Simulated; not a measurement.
# MnGa4: magnetic states

This session on MnGa4 sets out to test the held total moment.

Method: DFT r2SCAN, scalar-relativistic, plane waves, PAW.

1 further run of the same task is left out (set aside as unsound or not needed). Runs told in other sessions of the task aren't counted.

## (1) The structure to begin with

It takes space group Im-3m (No. 229, cubic). The conventional cell has a = 5.544 Å, b = 5.544 Å, c = 5.544 Å, α = 90.00°, β = 90.00°, γ = 90.00°. Around Mn (site symmetry m-3m) lie 8 Ga at 2.40 Å. Ga (site symmetry -3m) has 2 Mn at 2.40 Å in its first shell of neighbours.

As a file:

```cif
data_structure
_symmetry_space_group_name_H-M 'P 1'
_symmetry_Int_Tables_number 1
_cell_length_a 4.8010
_cell_length_b 4.8010
_cell_length_c 4.8010
_cell_angle_alpha 109.471
_cell_angle_beta 109.471
_cell_angle_gamma 109.471
_cell_volume 85.19
loop_
_atom_site_label
_atom_site_type_symbol
_atom_site_fract_x
_atom_site_fract_y
_atom_site_fract_z
_atom_site_occupancy
Mn1 Mn 0.00000 0.00000 0.00000 1
Ga1 Ga 0.00000 0.00000 0.50000 1
Ga2 Ga 0.00000 0.50000 0.00000 1
Ga3 Ga 0.50000 0.00000 0.00000 1
Ga4 Ga 0.50000 0.50000 0.50000 1
```

The structure comes from the Materials Project (structure only); it is used as listed.

## (2) The base input

The input, input.yaml:

```yaml
crystal:
  lattice:
    - [-2.77186439, 2.77186439, 2.77186439]
    - [2.77186439, -2.77186439, 2.77186439]
    - [2.77186439, 2.77186439, -2.77186439]
  atoms:
    - { symbol: Mn, position: [0.0, 0.0, 0.0], spin: 1.24 }
    - { symbol: Ga, position: [0.0, 0.0, 0.5] }
    - { symbol: Ga, position: [0.0, 0.5, 0.0] }
    - { symbol: Ga, position: [0.5, 0.0, 0.0] }
    - { symbol: Ga, position: [0.5, 0.5, 0.5] }
basis:
  ecutwfc: 500
kpoints:
  mp_grid: { grid: [10, 10, 10] }
hamiltonian:
  xc: r2scan
scf:
  occupations: { method: gaussian, width: 0.1 }
output:
  forces: true
  stress: true
  eigenvalues: true
  populations: true
magnetization:
  spin_polarized: true
```

It was run beforehand and gave: -3813.1259 eV/atom at zero smearing, pressure 0.18 GPa, largest force 0.000 eV/Å, no gap on the mesh, site moments Mn +1.14 μB, in 20 SCF cycles and 3 min.

## (3) Held total moment: 0 μB

input.yaml, as its differences from that of step 2:

```diff
@@ -6,3 +6,3 @@
   atoms:
-    - { symbol: Mn, position: [0.0, 0.0, 0.0], spin: 1.24 }
+    - { symbol: Mn, position: [0.0, 0.0, 0.0] }
     - { symbol: Ga, position: [0.0, 0.0, 0.5] }
@@ -19,2 +19,3 @@
   occupations: { method: gaussian, width: 0.1 }
+  lower_state_search: "off"
 output:
@@ -23,4 +24,5 @@
   eigenvalues: true
-  populations: true
 magnetization:
   spin_polarized: true
+  initial_magnetization: 0.0
+  spin_locking: { lock_magnetization: hard }
```

The run is started by

```console
> dft run input.yaml --threads 1 --pin off --max-ram 2560MiB --backend cpu --events-out ev --progress --plain --runs-dir out
```

The program printed (excerpt; [...] marks lines left out):

```text
Warning: output.stress: scf.convergence.dr2_threshold = 1e-7 eV (the SCF's general default) is looser than the 5e-10 eV advised for a printed stress (1e-10 eV for each atom of the cell: 5). What an SCF threshold leaves in a stress goes as its square root, and in the free energy as the [...]
Warning: RAYON_NUM_THREADS=1 ignored (pool sized by the plan → 1); use --threads N
[...]
Pseudopotentials: kind: paw
Pseudopotential: Mn, paw, valence charge 15, recommended cutoff 500 eV (meta_gga), Mn.paw
Pseudopotential: Ga, paw, valence charge 13, recommended cutoff 500 eV (meta_gga), Ga.paw
Functional definition: r2SCAN
[...]
Crystal: 5 atoms, lattice volume = 85.188 Å³
Basis set: ecut = 500 eV, 2171 PW (Γ), exchange–correlation on 144×144×144 points (64 copies of the dense FFT grid, shifted against one another)
Bands: 41, of which v1, the nominal top of the filled ones, is band 34 counted from 1 (33 counted from 0)
Symmetry: 48 space group operations
Space group: Im-3m (ITA 229), of the structure as read, at distance tolerance 4.4e-5 Å
k-points: 47 of 1000
[...]
SCF iter   1: F=—  HF=-19072.385913 eV  |F-HF|=—  |Δ(HF+E_count)|=         —  Δρ=1.20e-1 (↑1.20e-1 ↓1.20e-1)  dr2=7.38e1  dr2_τ=2.31e-1  dr2_m=0.00e0  M=0.000 μB ∫|m|=0.000 μB  β_m=0.30  ethr=3.10e-3  ⟨swp⟩=5.7  Hψ=6614  notcnv=0  defer=4
[...]
spin=Collinear: Kerker preconditioning applied to the charge; magnetization (m = ρ↑ − ρ↓) channel mixes plain (no charge-response kernel on spin).
[...]
SCF iter  13: F=-19065.494351 eV  HF=-19065.494351 eV  |F-HF|=3.94e-8  |Δ(HF+E_count)|=   3.59e-8  Δρ=3.42e-6 (↑3.42e-6 ↓3.42e-6)  dr2=4.53e-8  dr2_τ=1.69e-10  dr2_m=0.00e0  M=0.000 μB ∫|m|=0.000 μB  ethr=1.49e-10  ⟨swp⟩=9.3  Hψ=8762  notcnv=0
[...]
SCF converged after 13 iterations
Stability checked in part: among states of this total moment the steps that led to this state did not find it unstable. No probe was made; neither looks for a lower state of another moment (fixed_total_moment; see scf.lower_state_search)
Magnetization: 0.0000 μB (33.5000 up, 33.5000 down)
Absolute magnetization: 0.0000 μB (∫|ρ↑−ρ↓|)
Spin contamination: 0.0000 ħ² per cell (⟨S²⟩ above its minimum at these occupations)
Per-site moments (μB) at R_I (Å): [(0.0, 0.990208303254001), (0.0, 0.990208303254001), (0.0, 0.990208303254001), (0.0, 0.990208303254001), (0.0, 0.990208303254001)]
Free energy (F): -19065.494351 eV
[...]
E sigma→0 (E₀):  -19065.485331 eV
Entropy (-TS):   -0.018041 eV (-3.608 meV/atom)
Fermi energy:    11.220534 (↑ 11.220534, ↓ 11.220534) eV
[...]
--- Forces (eV/Å), atoms counted from 1 ---
  atom   1  Mn    -0.00000000     0.00000000     0.00000000
  atom   2  Ga     0.00000000     0.00000000    -0.00000000
  atom   3  Ga     0.00000000    -0.00000000     0.00000000
  atom   4  Ga     0.00000000    -0.00000000     0.00000000
  atom   5  Ga     0.00000000     0.00000000     0.00000000
[...]
--- Stress (GPa, compression-positive) ---
       -1.013336      -0.000000       0.000000
        0.000000      -1.013336       0.000000
        0.000000      -0.000000      -1.013336
  P = ⅓ Tr σ = -1.0133 GPa (-10.133 kbar)
--- Band table (eV; the first three rows and the last of 94) ---
[...]
```

Wall time 48 s (1 thread of Intel Xeon at 2.50GHz (Skylake/Cascade Lake), shared host); peak memory 0.79 GiB.

Result: -3813.0971 eV/atom at zero smearing, pressure -1.01 GPa and no gap on the mesh. The log warns that no starting moments were given.

## (4) Held total moment set to 0.62 μB

input.yaml, as its differences from that of step 3:

```diff
@@ -26,3 +26,3 @@
   spin_polarized: true
-  initial_magnetization: 0.0
+  initial_magnetization: 0.62
   spin_locking: { lock_magnetization: hard }
```

The run is started by

```console
> dft run input.yaml --threads 1 --pin off --max-ram 2560MiB --backend cpu --events-out ev --progress --plain --runs-dir out
```

The program printed (excerpt; [...] marks lines left out):

```text
Warning: This run holds its total moment fixed (magnetization.spin_locking.lock_magnetization: hard) and mixes its density by anderson or broyden (scf.mixing.algorithm, typed or taken by auto). Slabs with a fixed moment have converged under broyden above another state at the same moment, [...]
Warning: output.stress: scf.convergence.dr2_threshold = 1e-7 eV (the SCF's general default) is looser than the 5e-10 eV advised for a printed stress (1e-10 eV for each atom of the cell: 5). What an SCF threshold leaves in a stress goes as its square root, and in the free energy as the [...]
Warning: RAYON_NUM_THREADS=1 ignored (pool sized by the plan → 1); use --threads N
[...]
[... 4 set-up lines as earlier in the session ...]
[...]
Crystal: 5 atoms, lattice volume = 85.188 Å³
Basis set: ecut = 500 eV, 2171 PW (Γ), exchange–correlation on 144×144×144 points (64 copies of the dense FFT grid, shifted against one another)
[...]
SCF converged after 18 iterations
Magnetization: 0.6200 μB (33.8100 up, 33.1900 down)
Absolute magnetization: 1.3915 μB (∫|ρ↑−ρ↓|, with the PAW one-centre terms)
Spin contamination: 0.1736 ħ² per cell (⟨S²⟩ above its minimum at these occupations)
Per-site moments (μB) at R_I (Å): [(0.9734158061302075, 0.990208303254001), (-0.036022796797322024, 0.990208303254001), (-0.03602279679732183, 0.990208303254001), (-0.03602279679732261, 0.990208303254001), (-0.03602279679732207, 0.990208303254001)]
Free energy (F): -19065.613584 eV
[...]
E sigma→0 (E₀):  -19065.608262 eV
Entropy (-TS):   -0.010643 eV (-2.129 meV/atom)
Fermi energy:    11.112039 (↑ 10.996217, ↓ 11.227860) eV
[...]
--- Forces (eV/Å), atoms counted from 1 ---
  atom   1  Mn    -0.00000000     0.00000000     0.00000000
  atom   2  Ga     0.00000000     0.00000000    -0.00000000
  atom   3  Ga     0.00000000    -0.00000000     0.00000000
  atom   4  Ga     0.00000000    -0.00000000    -0.00000000
  atom   5  Ga     0.00000000     0.00000000    -0.00000000
[...]
--- Stress (GPa, compression-positive) ---
       -0.181817      -0.000000      -0.000000
       -0.000000      -0.181817      -0.000000
       -0.000000      -0.000000      -0.181817
  P = ⅓ Tr σ = -0.1818 GPa (-1.818 kbar)
--- Band table (eV; the first three rows and the last of 94) ---
[...]
```

Run time: 2.3 min. Hardware: 1 thread of Intel Xeon at 2.50GHz (Skylake/Cascade Lake), shared host; peak memory 0.81 GiB.

Result: -3813.1217 eV/atom at zero smearing, pressure -0.18 GPa and no gap on the mesh. Site moments in spheres: Mn +0.97 μB; cell moment 0.62 μB. The log warns that the state wasn't tested for a lower one.

## (5) Held total moment set to 1.25 μB

input.yaml, as its differences from that of step 4:

```diff
@@ -26,3 +26,3 @@
   spin_polarized: true
-  initial_magnetization: 0.62
+  initial_magnetization: 1.25
   spin_locking: { lock_magnetization: hard }
```

The run is started by

```console
> dft run input.yaml --threads 1 --pin off --max-ram 2560MiB --backend cpu --events-out ev --progress --plain --runs-dir out
```

The program printed (excerpt; [...] marks lines left out):

```text
Warning: This run holds its total moment fixed (magnetization.spin_locking.lock_magnetization: hard) and mixes its density by anderson or broyden (scf.mixing.algorithm, typed or taken by auto). Slabs with a fixed moment have converged under broyden above another state at the same moment, [...]
Warning: output.stress: scf.convergence.dr2_threshold = 1e-7 eV (the SCF's general default) is looser than the 5e-10 eV advised for a printed stress (1e-10 eV for each atom of the cell: 5). What an SCF threshold leaves in a stress goes as its square root, and in the free energy as the [...]
Warning: RAYON_NUM_THREADS=1 ignored (pool sized by the plan → 1); use --threads N
[...]
[... 4 set-up lines as earlier in the session ...]
[...]
Crystal: 5 atoms, lattice volume = 85.188 Å³
Basis set: ecut = 500 eV, 2171 PW (Γ), exchange–correlation on 144×144×144 points (64 copies of the dense FFT grid, shifted against one another)
[...]
SCF converged after 18 iterations
Magnetization: 1.2500 μB (34.1250 up, 32.8750 down)
Absolute magnetization: 1.8074 μB (∫|ρ↑−ρ↓|, with the PAW one-centre terms)
Spin contamination: 0.1705 ħ² per cell (⟨S²⟩ above its minimum at these occupations)
Per-site moments (μB) at R_I (Å): [(1.4201136844982816, 0.990208303254001), (-0.028731240585603394, 0.990208303254001), (-0.028731240585603026, 0.990208303254001), (-0.02873124058560354, 0.990208303254001), (-0.028731240585603567, 0.990208303254001)]
Free energy (F): -19065.546415 eV
[...]
E sigma→0 (E₀):  -19065.540179 eV
Entropy (-TS):   -0.012471 eV (-2.494 meV/atom)
Fermi energy:    10.753856 (↑ 11.051806, ↓ 10.455906) eV
[...]
--- Forces (eV/Å), atoms counted from 1 ---
  atom   1  Mn    -0.00000000     0.00000000     0.00000000
  atom   2  Ga     0.00000000     0.00000000    -0.00000000
  atom   3  Ga     0.00000000     0.00000000     0.00000000
  atom   4  Ga     0.00000000    -0.00000000     0.00000000
  atom   5  Ga     0.00000000    -0.00000000     0.00000000
[...]
--- Stress (GPa, compression-positive) ---
        1.065540       0.000000      -0.000000
       -0.000000       1.065540       0.000000
       -0.000000      -0.000000       1.065540
  P = ⅓ Tr σ = 1.0655 GPa (10.655 kbar)
--- Band table (eV; the first three rows and the last of 94) ---
[...]
```

Run time: 2 min. Hardware: 1 thread of Intel Xeon at 2.50GHz (Skylake/Cascade Lake), shared host; peak memory 0.8 GiB.

Read-out: -3813.1080 eV/atom at zero smearing, pressure 1.07 GPa and no gap on the mesh. Site moments in spheres: Mn +1.42 μB; cell moment 1.25 μB. The log warns that the state wasn't tested for a lower one.

## (6) Held total moment: 1.88 μB

input.yaml, as its differences from that of step 5:

```diff
@@ -26,3 +26,3 @@
   spin_polarized: true
-  initial_magnetization: 1.25
+  initial_magnetization: 1.88
   spin_locking: { lock_magnetization: hard }
```

The run is started by

```console
> dft run input.yaml --threads 1 --pin off --max-ram 2560MiB --backend cpu --events-out ev --progress --plain --runs-dir out
```

The program printed (excerpt; [...] marks lines left out):

```text
Warning: This run holds its total moment fixed (magnetization.spin_locking.lock_magnetization: hard) and mixes its density by anderson or broyden (scf.mixing.algorithm, typed or taken by auto). Slabs with a fixed moment have converged under broyden above another state at the same moment, [...]
Warning: output.stress: scf.convergence.dr2_threshold = 1e-7 eV (the SCF's general default) is looser than the 5e-10 eV advised for a printed stress (1e-10 eV for each atom of the cell: 5). What an SCF threshold leaves in a stress goes as its square root, and in the free energy as the [...]
Warning: RAYON_NUM_THREADS=1 ignored (pool sized by the plan → 1); use --threads N
[...]
[... 4 set-up lines as earlier in the session ...]
[...]
Crystal: 5 atoms, lattice volume = 85.188 Å³
Basis set: ecut = 500 eV, 2171 PW (Γ), exchange–correlation on 144×144×144 points (64 copies of the dense FFT grid, shifted against one another)
[...]
SCF converged after 18 iterations
Magnetization: 1.8800 μB (34.4400 up, 32.5600 down)
Absolute magnetization: 2.3785 μB (∫|ρ↑−ρ↓|, with the PAW one-centre terms)
Spin contamination: 0.1978 ħ² per cell (⟨S²⟩ above its minimum at these occupations)
Per-site moments (μB) at R_I (Å): [(1.9134573799264756, 0.990208303254001), (-0.026983765712186702, 0.990208303254001), (-0.026983765712186907, 0.990208303254001), (-0.026983765712187184, 0.990208303254001), (-0.026983765712186827, 0.990208303254001)]
Free energy (F): -19065.356146 eV
[...]
E sigma→0 (E₀):  -19065.346695 eV
Entropy (-TS):   -0.018901 eV (-3.780 meV/atom)
Fermi energy:    10.792445 (↑ 11.091418, ↓ 10.493472) eV
[...]
--- Forces (eV/Å), atoms counted from 1 ---
  atom   1  Mn    -0.00000000     0.00000000     0.00000000
  atom   2  Ga     0.00000000    -0.00000000    -0.00000000
  atom   3  Ga     0.00000000    -0.00000000     0.00000000
  atom   4  Ga     0.00000000     0.00000000    -0.00000000
  atom   5  Ga     0.00000000    -0.00000000    -0.00000000
[...]
--- Stress (GPa, compression-positive) ---
        3.124212      -0.000000      -0.000000
       -0.000000       3.124212       0.000000
        0.000000       0.000000       3.124212
  P = ⅓ Tr σ = 3.1242 GPa (31.242 kbar)
--- Band table (eV; the first three rows and the last of 94) ---
[...]
```

It took 2.1 min on 1 thread of Intel Xeon at 2.50GHz (Skylake/Cascade Lake), shared host; peak memory 0.81 GiB.

Result: -3813.0693 eV/atom at zero smearing, pressure 3.12 GPa and no gap on the mesh. Site moments in spheres: Mn +1.91 μB; cell moment 1.88 μB. The log warns that the state wasn't tested for a lower one.

## (7) Held total moment: 2.5 μB

input.yaml, as its differences from that of step 6:

```diff
@@ -26,3 +26,3 @@
   spin_polarized: true
-  initial_magnetization: 1.88
+  initial_magnetization: 2.5
   spin_locking: { lock_magnetization: hard }
```

The run is started by

```console
> dft run input.yaml --threads 1 --pin off --max-ram 2560MiB --backend cpu --events-out ev --progress --plain --runs-dir out
```

The program printed (excerpt; [...] marks lines left out):

```text
Warning: This run holds its total moment fixed (magnetization.spin_locking.lock_magnetization: hard) and mixes its density by anderson or broyden (scf.mixing.algorithm, typed or taken by auto). Slabs with a fixed moment have converged under broyden above another state at the same moment, [...]
Warning: output.stress: scf.convergence.dr2_threshold = 1e-7 eV (the SCF's general default) is looser than the 5e-10 eV advised for a printed stress (1e-10 eV for each atom of the cell: 5). What an SCF threshold leaves in a stress goes as its square root, and in the free energy as the [...]
Warning: RAYON_NUM_THREADS=1 ignored (pool sized by the plan → 1); use --threads N
[...]
[... 4 set-up lines as earlier in the session ...]
[...]
Crystal: 5 atoms, lattice volume = 85.188 Å³
Basis set: ecut = 500 eV, 2171 PW (Γ), exchange–correlation on 144×144×144 points (64 copies of the dense FFT grid, shifted against one another)
[...]
SCF converged after 18 iterations
Magnetization: 2.5000 μB (34.7500 up, 32.2500 down)
Absolute magnetization: 2.8763 μB (∫|ρ↑−ρ↓|, with the PAW one-centre terms)
Spin contamination: 0.1839 ħ² per cell (⟨S²⟩ above its minimum at these occupations)
Per-site moments (μB) at R_I (Å): [(2.2893186361418385, 0.990208303254001), (-0.014707932254888735, 0.990208303254001), (-0.01470793225488845, 0.990208303254001), (-0.014707932254888577, 0.990208303254001), (-0.014707932254889096, 0.990208303254001)]
Free energy (F): -19065.152168 eV
[...]
E sigma→0 (E₀):  -19065.147138 eV
Entropy (-TS):   -0.010060 eV (-2.012 meV/atom)
Fermi energy:    10.764427 (↑ 11.168872, ↓ 10.359983) eV
[...]
--- Forces (eV/Å), atoms counted from 1 ---
  atom   1  Mn    -0.00000000     0.00000000     0.00000000
  atom   2  Ga     0.00000000     0.00000000    -0.00000000
  atom   3  Ga     0.00000000     0.00000000     0.00000000
  atom   4  Ga     0.00000000     0.00000000    -0.00000000
  atom   5  Ga     0.00000000     0.00000000     0.00000000
[...]
--- Stress (GPa, compression-positive) ---
        5.211116       0.000000      -0.000000
        0.000000       5.211116      -0.000000
        0.000000      -0.000000       5.211116
  P = ⅓ Tr σ = 5.2111 GPa (52.111 kbar)
--- Band table (eV; the first three rows and the last of 94) ---
[...]
```

It took 2.1 min on 1 thread of Intel Xeon at 2.50GHz (Skylake/Cascade Lake), shared host; peak memory 0.81 GiB.

Result: -3813.0294 eV/atom at zero smearing, pressure 5.21 GPa and no gap on the mesh. Site moments in spheres: Mn +2.29 μB; cell moment 2.50 μB. The log warns that the state wasn't tested for a lower one.

## (8) Held total moment: 3.12 μB

input.yaml, as its differences from that of step 7:

```diff
@@ -26,3 +26,3 @@
   spin_polarized: true
-  initial_magnetization: 2.5
+  initial_magnetization: 3.12
   spin_locking: { lock_magnetization: hard }
```

The run is started by

```console
> dft run input.yaml --threads 1 --pin off --max-ram 2560MiB --backend cpu --events-out ev --progress --plain --runs-dir out
```

The program printed (excerpt; [...] marks lines left out):

```text
Warning: This run holds its total moment fixed (magnetization.spin_locking.lock_magnetization: hard) and mixes its density by anderson or broyden (scf.mixing.algorithm, typed or taken by auto). Slabs with a fixed moment have converged under broyden above another state at the same moment, [...]
Warning: output.stress: scf.convergence.dr2_threshold = 1e-7 eV (the SCF's general default) is looser than the 5e-10 eV advised for a printed stress (1e-10 eV for each atom of the cell: 5). What an SCF threshold leaves in a stress goes as its square root, and in the free energy as the [...]
Warning: RAYON_NUM_THREADS=1 ignored (pool sized by the plan → 1); use --threads N
[...]
[... 4 set-up lines as earlier in the session ...]
[...]
Crystal: 5 atoms, lattice volume = 85.188 Å³
Basis set: ecut = 500 eV, 2171 PW (Γ), exchange–correlation on 144×144×144 points (64 copies of the dense FFT grid, shifted against one another)
[...]
SCF converged after 18 iterations
Magnetization: 3.1200 μB (35.0600 up, 31.9400 down)
Absolute magnetization: 3.3318 μB (∫|ρ↑−ρ↓|, with the PAW one-centre terms)
Spin contamination: 0.1294 ħ² per cell (⟨S²⟩ above its minimum at these occupations)
Per-site moments (μB) at R_I (Å): [(2.531131553166705, 0.990208303254001), (0.010821897965311805, 0.990208303254001), (0.010821897965311666, 0.990208303254001), (0.010821897965312076, 0.990208303254001), (0.010821897965311609, 0.990208303254001)]
Free energy (F): -19064.826169 eV
[...]
E sigma→0 (E₀):  -19064.819856 eV
Entropy (-TS):   -0.012625 eV (-2.525 meV/atom)
Fermi energy:    10.664417 (↑ 11.300519, ↓ 10.028316) eV
[...]
--- Forces (eV/Å), atoms counted from 1 ---
  atom   1  Mn    -0.00000000     0.00000000    -0.00000000
  atom   2  Ga     0.00000000     0.00000000    -0.00000000
  atom   3  Ga     0.00000000    -0.00000000     0.00000000
  atom   4  Ga     0.00000000     0.00000000    -0.00000000
  atom   5  Ga     0.00000000    -0.00000000     0.00000000
[...]
--- Stress (GPa, compression-positive) ---
        7.117752      -0.000000       0.000000
        0.000000       7.117752      -0.000000
       -0.000000       0.000000       7.117752
  P = ⅓ Tr σ = 7.1178 GPa (71.178 kbar)
--- Band table (eV; the first three rows and the last of 94) ---
[...]
```

Run time: 2.1 min. Hardware: 1 thread of Intel Xeon at 2.50GHz (Skylake/Cascade Lake), shared host; peak memory 0.82 GiB.

Result: -3812.9640 eV/atom at zero smearing, pressure 7.12 GPa and no gap on the mesh. Site moments in spheres: Mn +2.53 μB; cell moment 3.12 μB. The log warns that the state wasn't tested for a lower one.

[end of part 1 of 2]
